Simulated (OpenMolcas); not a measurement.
# B97-2/aug-cc-pVDZ run of H2 (hydrogen)

Aim: the vertical electron affinity of H2 (hydrogen) at B97-2/aug-cc-pVDZ, from 2 runs. 

The calculation is run with OpenMolcas 26.06.

**Experimental background.**

H₂ is two protons held by a single σ bond made of one electron pair, and its light nuclei make zero-point motion and isotopic mass matter in almost every measured energy. Coulomb explosion imaging of a supersonic jet gives an equilibrium distance of 1.34 a.u., from a Morse fit to the measured potential [9]. This is unusually short against the accepted value of about 1.4 a.u. and is a poor test of a calculated bond length.

The strength of the bond has been measured very precisely in D₂. Laser spectroscopy of a supersonic beam gives an adiabatic ionization energy of 124745.39374 ± 0.00003 cm⁻¹ between rovibrational ground levels, and a thermochemical cycle then gives D₀ = 36748.36228 ± 0.00003 cm⁻¹ for the centroid of the N = 0 level [5]. The static well depth of D₂ is greater than D₀ by the zero-point energy, roughly 0.19 eV. The static adiabatic ionization energy lies above the measured one by roughly 0.09 eV, because the ion is more weakly bound and has less zero-point energy.

Rotation of H₂ appears in the Raman spectrum of para-enriched gas at about 3 bar and room temperature, with lines at 355 (J = 0→2), 586 (1→3), 812 (2→4) and 1032 cm⁻¹ (3→5) [6]. High in the ground-state well, the v = 11 levels of H₂ with J = 1, 3, 4 and 5 lie at 32937.7554 ± 0.0016, 33186.4791 ± 0.0016, 33380.1025 ± 0.0033 and 33615.5371 ± 0.0018 cm⁻¹ above v = 0, J = 0; they were extracted from two-photon EF–X transitions using known EF level energies [7]. They test the anharmonic part of the potential, not a harmonic frequency.

Electronic excitation weakens the bond. In VUV absorption of D₂, the B state has its v = 0 and v = 1 levels (J = 0) at 90633.47 and 91575.79 cm⁻¹ above the ground level, each ± 0.03 cm⁻¹ [4], a much smaller vibrational spacing than in the ground state. The C ¹Πᵤ⁻ level with v = 0, J = 1 lies at 99424.672 ± 0.006 cm⁻¹, an earlier laser value quoted in [4]. The Q(1) line of the D–X (0,0) band of D₂ is at 113162.66 ± 0.06 cm⁻¹ [8].

Electron energy loss shows broader envelopes. Fits averaged over beam energies of 14–25 keV put the main excitation peak at 12.67 ± 0.02 eV in H₂ and 12.80 ± 0.04 eV in D₂, for gas at about 30 K [2]. A fit with three excitation peaks at 18.6 keV, on gas with 96 % D₂, gives 11.793 ± 0.020, 12.730 ± 0.005 and 14.875 ± 0.011 eV [3]. The two D₂ values near 12.8 eV are not the same quantity: the first is the only excitation peak in its fit, the second is one of three.

The closed shell interacts only weakly with rare gases. At room temperature, the second virial coefficient of the deuteron shielding of dilute D₂, after subtraction of an estimated bulk susceptibility term, is −0.55 ± 0.20 in He, 0.27 ± 0.09 in Ne and −3.78 ± 0.62 ppm mL/mol in Ar [1]. The Ne value is a small difference of two large terms and is opposite in sign to the calculated −0.38 ppm mL/mol, so its sign is not secure.

Sources

[1] "Weak intermolecular interactions in gas-phase NMR" (2011, arXiv:1107.5261)
[2] "Electron scattering on hydrogen and deuterium molecules at 14-25 keV by the "Troitsk nu-mass" experiment" (2016, arXiv:1603.04243)
[3] "Precision measurement of the electron energy-loss function in tritium and deuterium gas for the KATRIN experiment" (2021, arXiv:2105.06930)
[4] "VUV Fourier-transform absorption study of the Lyman and Werner bands in D2" (2012, arXiv:1204.3024)
[5] "Improved Ionization and Dissociation Energies of the Deuterium Molecule" (2022, arXiv:2202.00532)
[6] "Reconversion of Parahydrogen Gas in Surfactant-Coated Glass NMR Tubes" (2023, doi:10.3390/molecules28052329)
[7] "Precision measurements and test of molecular theory in highly excited vibrational states of H2 (v = 11)" (2016, doi:10.1007/s00340-016-6570-1)
[8] "VUV Spectroscopic Study of the D^1\Pi State of Molecular Deuterium" (2013, arXiv:1301.0415)
[9] "Determination of the He-He, Ne-Ne, Ar-Ar, and H$_{2}$ interaction potential by wave function imaging" (2018, arXiv:1802.02787)

This is context; the session makes no direct comparison.

**1. The structure to begin with**

H2: 2 atoms, total charge 0, spin state singlet. As SMILES, `[H][H]`. The shape is that of a PBE0-D4/def2-TZVP optimisation.

Bond lengths: H1–H2 0.746 Å.

**2. A single-point energy at B97-2/aug-cc-pVDZ**

File job.inp:

```
&GATEWAY
 BasLib=$CurrDir
 Coord
 2
 angstrom
 H        0.319300      -0.099200       0.165500
 H       -0.319300       0.099200      -0.165500
 Basis=aug-cc-pVDZ
 Group=NoSym

&SEWARD

&SCF
 KSDFT=HYB_GGA_XC_B97_2
 PrOrbitals=0
```

The basis set aug-cc-pVDZ is read from a file made from the Basis Set Exchange's data (not shown).

Launch:

```console
export MOLCAS_MEM=1860
pymolcas job.inp > job.log
```

What it wrote:

```text
--- Start Module: gateway ---
[...]
--- Stop Module: gateway /rc=_RC_ALL_IS_WELL_ ---
--- Start Module: seward ---
[...]
      Basis functions           18
--- Stop Module: seward /rc=_RC_ALL_IS_WELL_ ---
--- Start Module: scf ---
[...]
       Convergence after   5 Iterations
[...]
::    Total KS-DFT energy                              -1.1715630314
[...]
      Total spin, S                                     0.0000000000
[...]
      Total electronic charge=    2.000000
      Total            charge=   -0.000000
[...]
      Dipole Moment (debye):
      Origin of the operator (angstrom)=   -0.0000    0.0000   -0.0000
                   X=  2.6299E-14               Y= -8.3095E-15               Z=  1.4350E-14           Total=  3.1090E-14
      Quadrupole Moment (debye*angstrom):
[...]
--- Stop Module: scf /rc=_RC_ALL_IS_WELL_ ---
[...]
```

Run time: 1.9 s. Hardware: 1 thread of Arm Neoverse V1, shared host; peak memory 0.37 GiB.

**3. The doublet anion, same level**

File job.input:

```
>>> EXPORT MOLCAS_PRINT=2
&gateway
baslib
$CurrDir
coord
2
angstrom
H        0.319300      -0.099200       0.165500
H       -0.319300       0.099200      -0.165500
basis
aug-cc-pVDZ
group
NoSym
&seward
&scf
uhf
charge
-1
spin
2
ksdft
HYB_GGA_XC_B97_2
prorbitals
0
```

The basis set aug-cc-pVDZ is read from a file made from the Basis Set Exchange's data (not shown).

Launch:

```console
export MOLCAS_MEM=1860
pymolcas job.input > job.log
```

What it wrote:

```text
--- Start Module: gateway ---
[...]
--- Stop Module: gateway /rc=_RC_ALL_IS_WELL_ ---
--- Start Module: seward ---
[...]
      Basis functions           18
--- Stop Module: seward /rc=_RC_ALL_IS_WELL_ ---
--- Start Module: scf ---
[...]
       Convergence after  12 Iterations
[...]
::    Total KS-DFT energy                              -1.1224131965
[...]
      Total spin, S                                     0.5002116884
[...]
      Total electronic charge=    3.000000
      Total            charge=   -1.000000
[...]
      Dipole Moment (debye):
      Origin of the operator (angstrom)=   -0.0000    0.0000   -0.0000
                   X= -1.0801E-11               Y=  4.8843E-12               Z= -8.5490E-12           Total=  1.4615E-11
      Center of Charge (angstrom)
[...]
--- Stop Module: scf /rc=_RC_ALL_IS_WELL_ ---
[...]
```

Wall time 2.5 s (1 thread of Arm Neoverse V1, shared host); peak memory 0.37 GiB.

**4. Summary of results**

Level: B97-2/aug-cc-pVDZ.

| quantity | value |
| --- | --- |
| singlet H2: total energy | -1.17156 Eh |
| singlet H2: dipole moment | 0.00 D |
| singlet H2: HOMO energy | -11.69 eV |
| singlet H2: LUMO energy | 0.73 eV |
| singlet H2: HOMO–LUMO gap | 12.42 eV |
| doublet anion: total energy | -1.12241 Eh |
| doublet anion: HOMO energy (highest over α and β) | 2.45 eV |
| doublet anion: LUMO energy (lowest over α and β) | 3.77 eV |
| doublet anion: ⟨S²⟩ | 0.750 |
| vertical electron affinity (to the doublet anion) | -1.337 eV |

**Reading.** The anion lies 1.34 eV (31 kcal/mol) above the neutral: the electron isn't bound at this level, and such a value depends on the basis. The HOMO (doublet anion) lies at positive energy, 2.45 eV; only total energies tell whether the electron is bound.
